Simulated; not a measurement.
# TiO2: a O vacancy

What does a O vacancy do to the electrons of TiO2? The defect is relaxed in a supercell and its densities are compared with the perfect crystal's.

Computed with an electronic-structure code (DFT PBE, scalar-relativistic, plane waves, PAW, unless a step's input says otherwise).

### 1 The starting structure

It takes space group Imma (No. 74, orthorhombic). The conventional cell has a = 5.946 Å, b = 6.575 Å, c = 6.575 Å, α = 90.00°, β = 90.00°, γ = 90.00°. Ti (site symmetry mm2) has 6 O at 1.94 to 2.00 Å as nearest neighbours. Around Ti (site symmetry 2/m) lie 6 O at 1.96 to 2.00 Å. Around O (site symmetry m) lie 3 Ti at 1.94 to 2.00 Å. O (site symmetry m) is surrounded by 3 Ti at 1.96 to 2.00 Å.

Structure file:

```cif
data_structure
_symmetry_space_group_name_H-M 'P 1'
_symmetry_Int_Tables_number 1
_cell_length_a 6.5748
_cell_length_b 8.8649
_cell_length_c 8.8649
_cell_angle_alpha 95.746
_cell_angle_beta 90.000
_cell_angle_gamma 90.000
_cell_volume 514.09
loop_
_atom_site_label
_atom_site_type_symbol
_atom_site_fract_x
_atom_site_fract_y
_atom_site_fract_z
_atom_site_occupancy
Ti1 Ti 0.75476 0.62500 0.37500 1
Ti2 Ti 0.25475 0.62500 0.87500 1
Ti3 Ti 0.25476 0.12500 0.37500 1
Ti4 Ti 0.75476 0.12500 0.87500 1
Ti5 Ti 0.24524 0.87500 0.12500 1
Ti6 Ti 0.74524 0.87500 0.62500 1
Ti7 Ti 0.74525 0.37500 0.12500 1
Ti8 Ti 0.24524 0.37500 0.62500 1
Ti9 Ti 0.75000 0.00000 0.25000 1
Ti10 Ti 0.25000 0.00000 0.75000 1
Ti11 Ti 0.25000 0.50000 0.25000 1
Ti12 Ti 0.75000 0.50000 0.75000 1
Ti13 Ti 0.25000 0.25000 0.00000 1
Ti14 Ti 0.75000 0.25000 0.50000 1
Ti15 Ti 0.75000 0.75000 0.00000 1
Ti16 Ti 0.25000 0.75000 0.50000 1
O1 O 0.05492 0.99993 0.24993 1
O2 O 0.55492 0.99993 0.74993 1
O3 O 0.55492 0.49993 0.24993 1
O4 O 0.05492 0.49993 0.74993 1
O5 O 0.75038 0.02745 0.47255 1
O6 O 0.25038 0.02745 0.97255 1
O7 O 0.25038 0.52745 0.47255 1
O8 O 0.75038 0.52745 0.97255 1
O9 O 0.05492 0.75007 0.00007 1
O10 O 0.55492 0.75007 0.50007 1
O11 O 0.55492 0.25007 0.00007 1
O12 O 0.05492 0.25007 0.50007 1
O13 O 0.75038 0.22255 0.27745 1
O14 O 0.25038 0.22255 0.77745 1
O15 O 0.25038 0.72255 0.27745 1
O16 O 0.75038 0.72255 0.77745 1
O17 O 0.24962 0.27745 0.22255 1
O18 O 0.74962 0.27745 0.72255 1
O19 O 0.74962 0.77745 0.22255 1
O20 O 0.24962 0.77745 0.72255 1
O21 O 0.24962 0.47255 0.02745 1
O22 O 0.74962 0.47255 0.52745 1
O23 O 0.74962 0.97255 0.02745 1
O24 O 0.24962 0.97255 0.52745 1
O25 O 0.94508 0.74993 0.49993 1
O26 O 0.44508 0.74993 0.99993 1
O27 O 0.44508 0.24993 0.49993 1
O28 O 0.94508 0.24993 0.99993 1
O29 O 0.94508 0.50007 0.25007 1
O30 O 0.44508 0.50007 0.75007 1
O31 O 0.44508 0.00007 0.25007 1
O32 O 0.94508 0.00007 0.75007 1
```

The runs take a perfect supercell of 48 atoms; the defect goes to fractional position (0.055, 1.000, 0.250).

### 2 The perfect supercell

input.yaml reads:

```yaml
crystal:
  lattice:
    - [0.0, 0.0, 6.574804]
    - [5.94632, -6.574738, 0.0]
    - [5.94632, 6.574738, 0.0]
  atoms:
    - { symbol: Ti, position: [0.754755, 0.625, 0.375] }
    - { symbol: Ti, position: [0.254755, 0.625, 0.875] }
    - { symbol: Ti, position: [0.254755, 0.125, 0.375] }
    - { symbol: Ti, position: [0.754755, 0.125, 0.875] }
    - { symbol: Ti, position: [0.245245, 0.875, 0.125] }
    - { symbol: Ti, position: [0.745245, 0.875, 0.625] }
    - { symbol: Ti, position: [0.745245, 0.375, 0.125] }
    - { symbol: Ti, position: [0.245245, 0.375, 0.625] }
    - { symbol: Ti, position: [0.75, 0.0, 0.25] }
    - { symbol: Ti, position: [0.25, 0.0, 0.75] }
    - { symbol: Ti, position: [0.25, 0.5, 0.25] }
    - { symbol: Ti, position: [0.75, 0.5, 0.75] }
    - { symbol: Ti, position: [0.25, 0.25, 0.0] }
    - { symbol: Ti, position: [0.75, 0.25, 0.5] }
    - { symbol: Ti, position: [0.75, 0.75, 0.0] }
    - { symbol: Ti, position: [0.25, 0.75, 0.5] }
    - { symbol: O, position: [0.054918, 0.999926, 0.249926] }
    - { symbol: O, position: [0.554918, 0.999926, 0.749926] }
    - { symbol: O, position: [0.554918, 0.499926, 0.249926] }
    - { symbol: O, position: [0.054918, 0.499926, 0.749926] }
    - { symbol: O, position: [0.750384, 0.02745, 0.47255] }
    - { symbol: O, position: [0.250384, 0.02745, 0.97255] }
    - { symbol: O, position: [0.250384, 0.52745, 0.47255] }
    - { symbol: O, position: [0.750384, 0.52745, 0.97255] }
    - { symbol: O, position: [0.054919, 0.750074, 7.4e-05] }
    - { symbol: O, position: [0.554919, 0.750074, 0.500074] }
    - { symbol: O, position: [0.55492, 0.250074, 7.4e-05] }
    - { symbol: O, position: [0.05492, 0.250074, 0.500074] }
    - { symbol: O, position: [0.750383, 0.22255, 0.27745] }
    - { symbol: O, position: [0.250383, 0.22255, 0.77745] }
    - { symbol: O, position: [0.250382, 0.72255, 0.27745] }
    - { symbol: O, position: [0.750382, 0.72255, 0.77745] }
    - { symbol: O, position: [0.249617, 0.27745, 0.22255] }
    - { symbol: O, position: [0.749617, 0.27745, 0.72255] }
    - { symbol: O, position: [0.749618, 0.77745, 0.22255] }
    - { symbol: O, position: [0.249618, 0.77745, 0.72255] }
    - { symbol: O, position: [0.249616, 0.47255, 0.02745] }
    - { symbol: O, position: [0.749616, 0.47255, 0.52745] }
    - { symbol: O, position: [0.749616, 0.97255, 0.02745] }
    - { symbol: O, position: [0.249616, 0.97255, 0.52745] }
    - { symbol: O, position: [0.94508, 0.749926, 0.499926] }
    - { symbol: O, position: [0.44508, 0.749926, 0.999926] }
    - { symbol: O, position: [0.445081, 0.249926, 0.499926] }
    - { symbol: O, position: [0.945081, 0.249926, 0.999926] }
    - { symbol: O, position: [0.945081, 0.500074, 0.250074] }
    - { symbol: O, position: [0.445081, 0.500074, 0.750074] }
    - { symbol: O, position: [0.445082, 7.5e-05, 0.250074] }
    - { symbol: O, position: [0.945082, 7.5e-05, 0.750074] }
basis:
  ecutwfc: 420
  fft_grid_basis: typed
kpoints:
  mp_grid: { grid: [2, 2, 2] }
hamiltonian:
  xc: pbe
  pseudopotentials: { kind: paw }
scf:
  occupations: { method: gaussian, width: 0.05 }
output:
  forces: true
  stress: false
  eigenvalues: true
  bader: false
  write_density: true
  volumetric_format: npy
```

On the command line:

```
$ dft run input.yaml --threads 4 --pin off --max-ram 10240MiB --backend cpu --events-out ev --progress --plain --runs-dir out
```

What it wrote, shortened:

```text
Warning: the atoms were moved onto the symmetric positions of the space group found under crystal.symmetry.tolerance 1.0e-5 (fractional; no operation is sought that the atoms, as they stand in a round, miss by more than twice it, and no atom is moved by as much as it), and the run uses [...]
Warning: RAYON_NUM_THREADS=4 ignored (pool sized by the plan → 4); use --threads N
[...]
Pseudopotentials: kind: paw
Pseudopotential: Ti, paw, valence charge 12, recommended cutoff 420 eV (normal), Ti.paw
Pseudopotential: O, paw, valence charge 6, recommended cutoff 420 eV (normal), O.paw
Functional definition: PBE
[...]
Crystal: 48 atoms, lattice volume = 514.090 Å³
Basis set: ecut = 420 eV, 10071 PW (Γ), exchange–correlation on 90×120×120 points (8 copies of the dense FFT grid, shifted against one another)
[...]
SCF iter   1: F=—  HF=-58218.279504 eV  |F-HF|=—  |Δ(HF+E_count)|=         —  Δρ=2.01e-3  dr2=1.02e-2  ethr=1.77e-3  ⟨swp⟩=4.5  Hψ=5389  notcnv=0  defer=1
[...]
SCF iter   8: F=-58218.292421 eV  HF=-58218.292421 eV  |F-HF|=2.54e-8  |Δ(HF+E_count)|=   5.67e-7  Δρ=4.16e-6  dr2=8.90e-8  ethr=2.60e-11  ⟨swp⟩=6.5  Hψ=5471  notcnv=0
[...]
SCF converged after 8 iterations
Free energy (F): -58218.292421 eV
[...]
E sigma→0 (E₀):  -58218.292421 eV
Fermi energy:    9.609309 eV
[...]
--- Forces (eV/Å), atoms counted from 1 ---
  atom   1  Ti     0.00000000     0.00000000    -0.00134509
  atom   2  Ti    -0.00000000     0.00000000    -0.00134509
  atom   3  Ti     0.00000000    -0.00000000    -0.00134509
  atom   4  Ti     0.00000000     0.00000000    -0.00134509
  atom   5  Ti     0.00000000    -0.00000000     0.00134509
  atom   6  Ti     0.00000000     0.00000000     0.00134509
  atom   7  Ti     0.00000000     0.00000000     0.00134509
  atom   8  Ti     0.00000000    -0.00000000     0.00134509
[...]
--- Band table (eV; the first three rows and the last of 6) ---
[...]
```

Run time: 18 s. Hardware: 4 threads of Arm Neoverse V1, shared host; peak memory 2.7 GiB.

### 3 Relaxing the defect cell


input.yaml reads:

```yaml
crystal:
  lattice:
    - [0.0, 0.0, 6.574804]
    - [5.94632, -6.574738, 0.0]
    - [5.94632, 6.574738, 0.0]
  atoms:
    - { symbol: Ti, position: [0.754755, 0.625, 0.375] }
    - { symbol: Ti, position: [0.254755, 0.625, 0.875] }
    - { symbol: Ti, position: [0.2537346043, 0.1260134274, 0.3733389834], spin: 0.5 }
    - { symbol: Ti, position: [0.754755, 0.125, 0.875] }
    - { symbol: Ti, position: [0.2527545187, 0.8692625965, 0.1217042505], spin: 0.5 }
    - { symbol: Ti, position: [0.745245, 0.875, 0.625] }
    - { symbol: Ti, position: [0.745245, 0.375, 0.125] }
    - { symbol: Ti, position: [0.245245, 0.375, 0.625] }
    - { symbol: Ti, position: [0.7510799471, 0.0038174433, 0.2510306178], spin: 0.5 }
    - { symbol: Ti, position: [0.25, 0.0, 0.75] }
    - { symbol: Ti, position: [0.25, 0.5, 0.25] }
    - { symbol: Ti, position: [0.75, 0.5, 0.75] }
    - { symbol: Ti, position: [0.25, 0.25, 0.0] }
    - { symbol: Ti, position: [0.75, 0.25, 0.5] }
    - { symbol: Ti, position: [0.75, 0.75, 0.0] }
    - { symbol: Ti, position: [0.25, 0.75, 0.5] }
    - { symbol: O, position: [0.554918, 0.999926, 0.749926] }
    - { symbol: O, position: [0.554918, 0.499926, 0.249926] }
    - { symbol: O, position: [0.054918, 0.499926, 0.749926] }
    - { symbol: O, position: [0.7447920082, 0.0339540422, 0.4744838139] }
    - { symbol: O, position: [0.2570059781, 0.03227253, 0.9668464167] }
    - { symbol: O, position: [0.250384, 0.52745, 0.47255] }
    - { symbol: O, position: [0.750384, 0.52745, 0.97255] }
    - { symbol: O, position: [0.0552480017, 0.7465428304, -0.003729997] }
    - { symbol: O, position: [0.554919, 0.750074, 0.500074] }
    - { symbol: O, position: [0.55492, 0.250074, 7.4e-05] }
    - { symbol: O, position: [0.0547975351, 0.2506164853, 0.5018550565] }
    - { symbol: O, position: [0.7560750275, 0.2180918624, 0.2765986187] }
    - { symbol: O, position: [0.250383, 0.22255, 0.77745] }
    - { symbol: O, position: [0.2527357744, 0.7229596752, 0.279061793] }
    - { symbol: O, position: [0.750382, 0.72255, 0.77745] }
    - { symbol: O, position: [0.2539326355, 0.2755195432, 0.228582459] }
    - { symbol: O, position: [0.749617, 0.27745, 0.72255] }
    - { symbol: O, position: [0.7497205274, 0.778375141, 0.2237952182] }
    - { symbol: O, position: [0.249618, 0.77745, 0.72255] }
    - { symbol: O, position: [0.249616, 0.47255, 0.02745] }
    - { symbol: O, position: [0.749616, 0.47255, 0.52745] }
    - { symbol: O, position: [0.7559664662, 0.9776577874, 0.0260859086] }
    - { symbol: O, position: [0.2498299348, 0.9738605381, 0.5266642809] }
    - { symbol: O, position: [0.94508, 0.749926, 0.499926] }
    - { symbol: O, position: [0.44508, 0.749926, 0.999926] }
    - { symbol: O, position: [0.445081, 0.249926, 0.499926] }
    - { symbol: O, position: [0.945081, 0.249926, 0.999926] }
    - { symbol: O, position: [0.945081, 0.500074, 0.250074] }
    - { symbol: O, position: [0.445081, 0.500074, 0.750074] }
    - { symbol: O, position: [0.4379464409, -0.004426183, 0.2505451613], spin: 0.5 }
    - { symbol: O, position: [0.945082, 7.5e-05, 0.750074] }
magnetization:
  spin_polarized: true
basis:
  ecutwfc: 420
  fft_grid_basis: typed
kpoints:
  mp_grid: { grid: [2, 2, 2] }
hamiltonian:
  xc: pbe
  pseudopotentials: { kind: paw }
scf:
  occupations: { method: gaussian, width: 0.05 }
output:
  forces: true
  stress: false
  eigenvalues: false
  bader: false
  write_density: false
  volumetric_format: npy
  populations: true
relax:
  adjacent_minimum: "off"
  max_steps: 30
  f_tol: 0.05
```

On the command line:

```
$ dft run input.yaml --threads 4 --pin off --max-ram 10240MiB --backend cpu --events-out ev --progress --plain --runs-dir out
```

What it wrote:

```text
settings of this run that can trade accuracy for cost: output.eigenvalues: false. Do not mix this run's numbers with those of runs without the same settings; the input reference describes each key
Warning: RAYON_NUM_THREADS=4 ignored (pool sized by the plan → 4); use --threads N
Engine: dft, aarch64-unknown-linux-gnu
[... 4 set-up lines as earlier in the session ...]
  parameter kappa = 0.804
  parameter beta = 0.06672455060314922
  exchange = pbe_x(kappa = kappa, mu = beta*pi^2/3)
  correlation = pbe_c(beta = beta)
Crystal: 47 atoms, lattice volume = 514.090 Å³
Basis set: ecut = 420 eV, 10071 PW (Γ), exchange–correlation on 90×120×120 points (8 copies of the dense FFT grid, shifted against one another)
Bands: 237, of which v1, the nominal top of the filled ones, is band 189 counted from 1 (188 counted from 0)
Symmetry: 1 space group operations
Space group: P1 (ITA 1), of the structure as read, at distance tolerance 8.0e-5 Å
Magnetic group: BNS 1.1 (UNI 1), of the structure as read, at distance tolerance 8.0e-5 Å
k-points: 8
Non-local potential: Ti, projectors of the file, l = 0: 3, l = 1: 2, l = 2: 3, l = 3: 1
Non-local potential: O, projectors of the file, l = 0: 2, l = 1: 2, l = 2: 1
PAW form: soft (Blöchl's): semilocal exchange-correlation on the pseudo side does not see the compensation charge
PAW one-centre angular grid: Ti, 590 points (default); XC on 64 Gauss nodes
PAW one-centre angular grid: O, 110 points (default); XC on 64 Gauss nodes
Initial density: superposition of atomic densities (chi_scale 0.1, normalization cell, long waves kept (reshape's long-wave potential 0.26 eV rms))
Starting moments: Σ|m| = 2 μB on 4 of 47 sites
Initial wavefunctions: pseudopotential atomic-orbital guess
Functional: x = pbe(κ = 0.804, μ = 0.2195149727645171), c = pbe(β = 0.06672455060314922)
SCF iter   1: F=—  HF=-57647.638596 eV  |F-HF|=—  |Δ(HF+E_count)|=         —  Δρ=3.17e-2 (↑3.04e-2 ↓3.17e-2)  dr2=1.87e1  dr2_m=2.53e-1  M=0.978 μB ∫|m|=1.291 μB  β_m=0.30  ethr=3.10e-3  ⟨swp⟩=4.4  Hψ=13855  notcnv=0  defer=9
Mixer restart at iter 1: flushing history
preconditioner: auto → Kerker (q_TF=auto, 2.592 Å⁻¹)  [metal: Δε(μ)=0.018 eV  Ē_g=9.485 eV  σ=0.050 eV  W_gap=0.20  n_scr=156 (ndim 8)  ℏωp=25.9 eV  f_vac=0.000  D(μ)=11.03/eV (n_scr^D=66)]
spin=Collinear: Kerker preconditioning applied to the charge; magnetization (m = ρ↑ − ρ↓) channel mixes plain (no charge-response kernel on spin).
SCF iter   2: F=—  HF=-57646.504150 eV  |F-HF|=—  |Δ(HF+E_count)|=    1.13e0  Δρ=2.16e-2 (↑2.00e-2 ↓2.16e-2)  dr2=7.81e0  dr2_m=1.59e-1  M=0.866 μB ∫|m|=1.207 μB  β_m=0.48  ethr=3.10e-3  ⟨swp⟩=2.0  Hψ=4503  notcnv=0  defer=610
SCF iter   3: F=—  HF=-57647.347828 eV  |F-HF|=—  |Δ(HF+E_count)|=   8.44e-1  Δρ=1.14e-2 (↑1.03e-2 ↓1.14e-2)  dr2=2.90e0  dr2_m=3.26e-2  M=0.712 μB ∫|m|=0.990 μB  β_m=0.59  ethr=2.07e-3  ⟨swp⟩=2.0  Hψ=3962  notcnv=0  defer=610
SCF iter   4: F=—  HF=-57647.496299 eV  |F-HF|=—  |Δ(HF+E_count)|=   1.48e-1  Δρ=4.29e-3 (↑4.29e-3 ↓3.89e-3)  dr2=5.71e-1  dr2_m=4.86e-3  M=0.546 μB ∫|m|=0.762 μB  β_m=0.69  ethr=7.66e-4  ⟨swp⟩=2.4  Hψ=6132  notcnv=0  defer=591
SCF iter   5: F=—  HF=-57647.576979 eV  |F-HF|=—  |Δ(HF+E_count)|=   8.07e-2  Δρ=2.20e-3 (↑2.18e-3 ↓2.20e-3)  dr2=1.44e-1  dr2_m=1.42e-3  M=0.549 μB ∫|m|=0.727 μB  β_m=0.76  ethr=1.51e-4  ⟨swp⟩=2.4  Hψ=4771  notcnv=0  defer=571
SCF iter   6: F=—  HF=-57647.623666 eV  |F-HF|=—  |Δ(HF+E_count)|=         —  Δρ=2.07e-3 (↑2.07e-3 ↓1.73e-3)  dr2=1.04e-1  dr2_m=1.27e-3  M=0.474 μB ∫|m|=0.674 μB  β_m=0.76  ethr=3.80e-5  ⟨swp⟩=2.0  Hψ=5852  notcnv=0  defer=571
Mixer restart at iter 6: flushing history
SCF iter   7: F=—  HF=-57647.636461 eV  |F-HF|=—  |Δ(HF+E_count)|=   1.28e-2  Δρ=2.40e-3 (↑2.40e-3 ↓2.21e-3)  dr2=1.38e-1  dr2_m=2.87e-4  M=0.517 μB ∫|m|=0.709 μB  β_m=0.50  ethr=2.74e-5  ⟨swp⟩=2.3  Hψ=6692  notcnv=0  defer=571
[... 110 lines left out ...]
    - { symbol: O, position: [0.5534376008984347, 0.5002127065958324, 0.24987033504351358] }
    - { symbol: O, position: [0.050060635881674205, 0.5002524501142188, 0.7498778881775904] }
    - { symbol: O, position: [0.7536369596489187, 0.02443772612931011, 0.46512549055122354] }
    - { symbol: O, position: [0.24498037311608506, 0.023191432722424632, 0.9766654032801281] }
    - { symbol: O, position: [0.24995955266301106, 0.529171854692031, 0.4727147714909274] }
    - { symbol: O, position: [0.7541402084121783, 0.5288277750929525, 0.9736852246861717] }
    - { symbol: O, position: [0.05891286983772407, 0.7492846249190004, -0.0010299645762240073] }
    - { symbol: O, position: [0.5533545893493526, 0.7508945320238369, 0.4991885567837344] }
    - { symbol: O, position: [0.5531193878920023, 0.24934555045157608, 0.0007684632194345231] }
    - { symbol: O, position: [0.05893541509637684, 0.2509911718661981, 0.5008088758843512] }
    - { symbol: O, position: [0.7536133516368836, 0.21526468747340388, 0.27432789124999113] }
    - { symbol: O, position: [0.24978302150262768, 0.2228993772129303, 0.7790082730778946] }
    - { symbol: O, position: [0.24496045266813493, 0.7265936465136943, 0.2730095617944427] }
    - { symbol: O, position: [0.7542577354221639, 0.7239856898556731, 0.7787675018603861] }
    - { symbol: O, position: [0.24491189847001432, 0.2733821772516275, 0.22686111660412286] }
    - { symbol: O, position: [0.754258844441502, 0.2763507401979599, 0.7211741022363793] }
    - { symbol: O, position: [0.7536393834106551, 0.7849230840940911, 0.22560650461279863] }
    - { symbol: O, position: [0.2501615912302517, 0.7773386884651226, 0.7208754571066345] }
    - { symbol: O, position: [0.2497420230882469, 0.47101992953997995, 0.027143558770543585] }
    - { symbol: O, position: [0.7542677177863297, 0.47129320200179625, 0.5260194806982712] }
    - { symbol: O, position: [0.7536894334855178, 0.9757074650226352, 0.03475454888195245] }
    - { symbol: O, position: [0.24513697779011592, 0.9770402808899668, 0.5234667995032964] }
    - { symbol: O, position: [0.9449669903757159, 0.7497298804351648, 0.5003981858768055] }
    - { symbol: O, position: [0.45791389311586517, 0.7435008089247295, 0.9934131881891144] }
    - { symbol: O, position: [0.4579091020541979, 0.2567098862994477, 0.5065807061169239] }
    - { symbol: O, position: [0.9448095698478781, 0.2505557762549113, 0.9995490973291343] }
    - { symbol: O, position: [0.9448757227197828, 0.5001353549952304, 0.2499027313306804] }
    - { symbol: O, position: [0.45245655191418305, 0.5000291106987127, 0.7500149791642545] }
    - { symbol: O, position: [0.4118230209387161, -2.363594486229359e-5, 0.2500386574562846] }
    - { symbol: O, position: [0.9449852084680094, 0.0001638400722979716, 0.7499784160795612] }
--- Löwdin populations: 47 sites ---
  site symbol       q [e]    m [muB]
     0     Ti     10.6344     0.0521
     1     Ti     10.7118     0.0186
     2     Ti     10.7103     0.0110
     3     Ti     10.6347     0.0515
     4     Ti     10.7104     0.0110
     5     Ti     10.6345     0.0521
     6     Ti     10.6347     0.0514
     7     Ti     10.7117     0.0186
     8     Ti     10.6755     0.0215
     9     Ti     10.6376     0.0665
    10     Ti     10.6375     0.0662
    11     Ti     10.6349     0.0471
    12     Ti     10.6440     0.0611
    13     Ti     10.6434     0.0398
    14     Ti     10.6435     0.0399
    15     Ti     10.6441     0.0610
    16      O      6.6657    -0.0045
    17      O      6.6654    -0.0044
    18      O      6.6062    -0.0021
    19      O      6.6836    -0.0024
    20      O      6.6809    -0.0033
    21      O      6.6600    -0.0034
    22      O      6.6503    -0.0037
    23      O      6.6115    -0.0017
    24      O      6.6627    -0.0043
    25      O      6.6626    -0.0041
    26      O      6.6116    -0.0017
    27      O      6.6828    -0.0024
    28      O      6.6609    -0.0034
    29      O      6.6807    -0.0034
    30      O      6.6499    -0.0036
    31      O      6.6811    -0.0033
    32      O      6.6504    -0.0036
    33      O      6.6836    -0.0024
    34      O      6.6598    -0.0034
    35      O      6.6610    -0.0034
    36      O      6.6499    -0.0036
    37      O      6.6825    -0.0024
    38      O      6.6807    -0.0034
    39      O      6.6507    -0.0044
    40      O      6.5770    -0.0011
    41      O      6.5771    -0.0011
    42      O      6.6515    -0.0044
    43      O      6.6573    -0.0044
    44      O      6.6039    -0.0023
    45      O      6.6471    -0.0011
    46      O      6.6573    -0.0044
  spilling = 0.003310 (of n_electrons = 378.000000)
settings of this run that can trade accuracy for cost: output.eigenvalues: false. Do not mix this run's numbers with those of runs without the same settings; the input reference describes each key
```

It took 14 min on 4 threads of Arm Neoverse V1, shared host; peak memory 3.3 GiB.

| step | energy from step 1 (eV) | largest force component (eV/Å) |
| --- | --- | --- |
| 1 | 0.000 | 1.633 |
| 2 | -0.480 | 1.525 |
| 3 | -1.274 | 1.338 |
| 4 | -1.302 | 2.218 |
| 5 | -1.266 | 1.318 |
| 6 | -1.491 | 0.339 |
| 7 | -1.518 | 0.237 |
| 8 | -1.533 | 0.089 |
| 9 | -1.536 | 0.018 |

(Continued in part 2 of 4.)
